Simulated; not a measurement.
**Molecular dynamics of Tl₂S**

The input (input.yaml):

```yaml
crystal:
  lattice:
    - [-4.131, -7.155102, 0.0]
    - [6.1965, -3.577551, 0.0]
    - [0.0, 0.0, 12.3692]
  atoms:
    - { symbol: Tl, position: [0.5, 0.3333333, 0.3629] }
    - { symbol: Tl, position: [0.5, 0.6666667, 0.1371] }
    - { symbol: S, position: [0.75, 0.5, 0.0] }
    - { symbol: Tl, position: [0.5, 0.3333333, 0.8629] }
    - { symbol: Tl, position: [0.5, 0.6666667, 0.6371] }
    - { symbol: S, position: [0.75, 0.5, 0.5] }
    - { symbol: Tl, position: [0.25, 0.8333333, 0.3629] }
    - { symbol: Tl, position: [0.25, 0.1666667, 0.1371] }
    - { symbol: S, position: [0.5, 0.0, 0.0] }
    - { symbol: Tl, position: [0.25, 0.8333333, 0.8629] }
    - { symbol: Tl, position: [0.25, 0.1666667, 0.6371] }
    - { symbol: S, position: [0.5, 0.0, 0.5] }
    - { symbol: Tl, position: [0.0, 0.3333333, 0.3629] }
    - { symbol: Tl, position: [0.0, 0.6666667, 0.1371] }
    - { symbol: S, position: [0.25, 0.5, 0.0] }
    - { symbol: Tl, position: [0.0, 0.3333333, 0.8629] }
    - { symbol: Tl, position: [0.0, 0.6666667, 0.6371] }
    - { symbol: S, position: [0.25, 0.5, 0.5] }
    - { symbol: Tl, position: [0.75, 0.8333333, 0.3629] }
    - { symbol: Tl, position: [0.75, 0.1666667, 0.1371] }
    - { symbol: S, position: [0.0, 0.0, 0.0] }
    - { symbol: Tl, position: [0.75, 0.8333333, 0.8629] }
    - { symbol: Tl, position: [0.75, 0.1666667, 0.6371] }
    - { symbol: S, position: [0.0, 0.0, 0.5] }
basis:
  ecutwfc: 420.0
kpoints:
  mp_grid: { grid: [2, 2, 1] }
hamiltonian:
  xc: pbe
scf:
  occupations: { method: fermi_dirac, width: 0.05 }
  lower_state_search: "off"
md:
  timestep: 2
  n_steps: 400
  ensemble: nvt_langevin
  temperature: 1200.0
  initial_velocities: maxwell_boltzmann
  seed: 691936
  friction: 0.005
```

Command:

```bash
$ dft run input.yaml --threads 4 --pin off --max-ram 10240MiB --backend cpu --events-out ev --progress --plain --runs-dir out
```

It starts from an unrelaxed structure (largest force component 0.07 eV/Å).

Output, in part (step lines):

```
md step     0: t =     0.00 fs  T =  1150.0 K  F+E_penalty+E_count = -190330.78744375 eV  E_kin = 3.567576 eV  (8 SCF iters)
md step     1: t =     2.00 fs  T =  1117.1 K  F+E_penalty+E_count = -190330.78528621 eV  E_kin = 3.465601 eV  (7 SCF iters)
md step     2: t =     4.00 fs  T =  1158.6 K  F+E_penalty+E_count = -190330.77770875 eV  E_kin = 3.594108 eV  (7 SCF iters)
md step     3: t =     6.00 fs  T =  1148.4 K  F+E_penalty+E_count = -190330.76459033 eV  E_kin = 3.562650 eV  (7 SCF iters)
md step     4: t =     8.00 fs  T =  1117.1 K  F+E_penalty+E_count = -190330.74584187 eV  E_kin = 3.465625 eV  (7 SCF iters)
md step     5: t =    10.00 fs  T =  1136.7 K  F+E_penalty+E_count = -190330.72161636 eV  E_kin = 3.526424 eV  (5 SCF iters)
md step     6: t =    12.00 fs  T =  1230.4 K  F+E_penalty+E_count = -190330.69129949 eV  E_kin = 3.816888 eV  (5 SCF iters)
md step     7: t =    14.00 fs  T =  1221.0 K  F+E_penalty+E_count = -190330.65424720 eV  E_kin = 3.787732 eV  (5 SCF iters)
[... lines left out ...]
md step   400: t =   800.00 fs  T =  1642.7 K  F+E_penalty+E_count = -190326.84464458 eV  E_kin = 5.096156 eV  (8 SCF iters)
```

The steps, from the saved trajectory:

| time (fs) | T (K) | potential energy less start (eV) |
| --- | --- | --- |
| 0 | 1150 | 0.000 |
| 26 | 1051 | 0.440 |
| 52 | 1014 | 1.238 |
| 78 | 1168 | 1.601 |
| 104 | 1048 | 2.150 |
| 130 | 1154 | 2.474 |
| 156 | 1129 | 2.992 |
| 182 | 1126 | 3.045 |
| 208 | 1241 | 2.882 |
| 234 | 902 | 3.400 |
| 260 | 692 | 3.692 |
| 286 | 828 | 3.740 |
| 312 | 738 | 4.079 |
| 338 | 944 | 4.004 |
| 364 | 1143 | 3.574 |
| 390 | 829 | 3.688 |
| 416 | 1189 | 3.119 |
| 442 | 1080 | 3.269 |
| 468 | 908 | 3.431 |
| 494 | 1200 | 3.307 |
| 520 | 1282 | 3.781 |
| 546 | 1154 | 3.774 |
| 572 | 1439 | 3.241 |
| 598 | 1155 | 3.756 |
| 624 | 1449 | 3.631 |
| 650 | 1547 | 3.739 |
| 676 | 1469 | 3.588 |
| 702 | 1282 | 4.516 |
| 728 | 1422 | 3.829 |
| 754 | 1283 | 3.939 |
| 780 | 1689 | 3.782 |

The run went to its last step. The mean temperature of the second half is 10 % above the set value. A run of 0.8 ps of so small a system gives no equilibrium averages. Limits of this set-up: coarse k mesh.

Mean squared displacements from the first frame to the last, about the centre of mass: Tl 0.40 Å², S 0.47 Å².

Last frame:

```xyz
24
Lattice="-4.1310 -7.1551 0.0000 6.1965 -3.5776 0.0000 0.0000 0.0000 12.3692" Properties=species:S:1:pos:R:3
Tl -0.245 -4.750 4.169
Tl 1.798 -5.828 1.758
S 0.450 -7.101 -0.713
Tl -0.051 -4.386 10.948
Tl 2.421 -6.554 7.985
S 0.328 -7.397 5.525
Tl 3.747 -4.873 4.149
Tl 0.173 -1.236 1.859
S -1.990 -3.522 0.851
Tl 4.541 -4.859 10.784
Tl 0.196 -2.764 8.039
S -2.328 -4.528 5.988
Tl 1.997 -1.664 4.682
Tl 3.762 -1.902 2.073
S 2.204 -3.708 -0.092
Tl 2.322 -1.527 10.950
Tl 4.466 -2.572 7.742
S 2.757 -4.007 6.348
Tl 1.977 -9.183 4.154
Tl -2.005 -5.834 2.117
S 0.298 0.046 -0.301
Tl 2.867 -8.401 10.769
Tl -1.119 -6.023 7.970
S 0.103 -0.468 6.363
```

The run took 11 min on 4 threads of AMD EPYC 9R45 96-Core Processor (Zen 5) (shared host), peak memory 2.5 GiB.
